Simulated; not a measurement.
# MoRh: band structure with PBEsol

MoRh:

```xyz
2
Lattice="2.7954 0.0000 0.0000 -1.3977 2.4209 0.0000 0.0000 0.0000 4.4374" Properties=species:S:1:pos:R:3 pbc="T T T"
Rh    0.0000    1.6139    0.0000
Mo    0.0000    0.0000    2.2187
```

The cell comes from a database or a generator and needn't be the stable form of this composition.

```json
{"Program": "unnamed code", "Task": "band structure", "Functional": "PBEsol", "Potentials or basis": "built-in PAW", "Cutoff": "420 eV (not typed: the program's choice for these potentials)", "k mesh": "11 × 11 × 6", "Occupations": "fermi-dirac, width 0.05 eV", "Spin": "spin-orbit coupling, no magnetisation", "Path": "[[\"G\", \"M\", \"K\", \"G\", \"A\", \"L\", \"H\", \"A\"], [\"L\", \"M\"], [\"K\", \"H\"]]", "Points for each segment of the path": "14"}
```

| Item | Value |
| --- | --- |
| Pressure | -12.5 GPa |
| Band gap on the k mesh | none (metal or under the smearing width) |

Stress tensor (GPa, compression positive):
```
-12.76   0.00   0.00
  0.00 -12.76   0.00
  0.00   0.00 -11.88
```

Levels at the corners of the path, in eV from the Fermi level:
```csv
point,band 29,band 30,band 31,band 32,band 33,band 34
Γ,-1.32,-1.32,-0.61,-0.61,-0.43,-0.43
M,-0.81,-0.81,0.40,0.40,2.74,2.74
K,-0.35,-0.27,1.10,1.17,1.79,1.90
Γ,-1.32,-1.32,-0.61,-0.61,-0.43,-0.43
A,-1.89,-1.89,-1.57,-1.57,0.49,0.49
L,0.27,0.27,0.97,0.97,1.58,1.58
H,-0.74,-0.53,-0.32,-0.21,1.02,1.06
A,-1.89,-1.89,-1.57,-1.57,0.49,0.49
L,0.27,0.27,0.97,0.97,1.58,1.58
M,-0.81,-0.81,0.40,0.40,2.74,2.74
K,-0.35,-0.27,1.10,1.17,1.79,1.90
H,-0.74,-0.53,-0.32,-0.21,1.02,1.06
```

It took 28 s on 2 threads of AMD EPYC 7R43 64-Core Processor (Zen 3), with other jobs on the host, peak memory 0.55 GiB.

Caveat: the PAW data sets come from PBE, with cores solved anew for the run's functional, which leaves a small shift of forces and pressure.
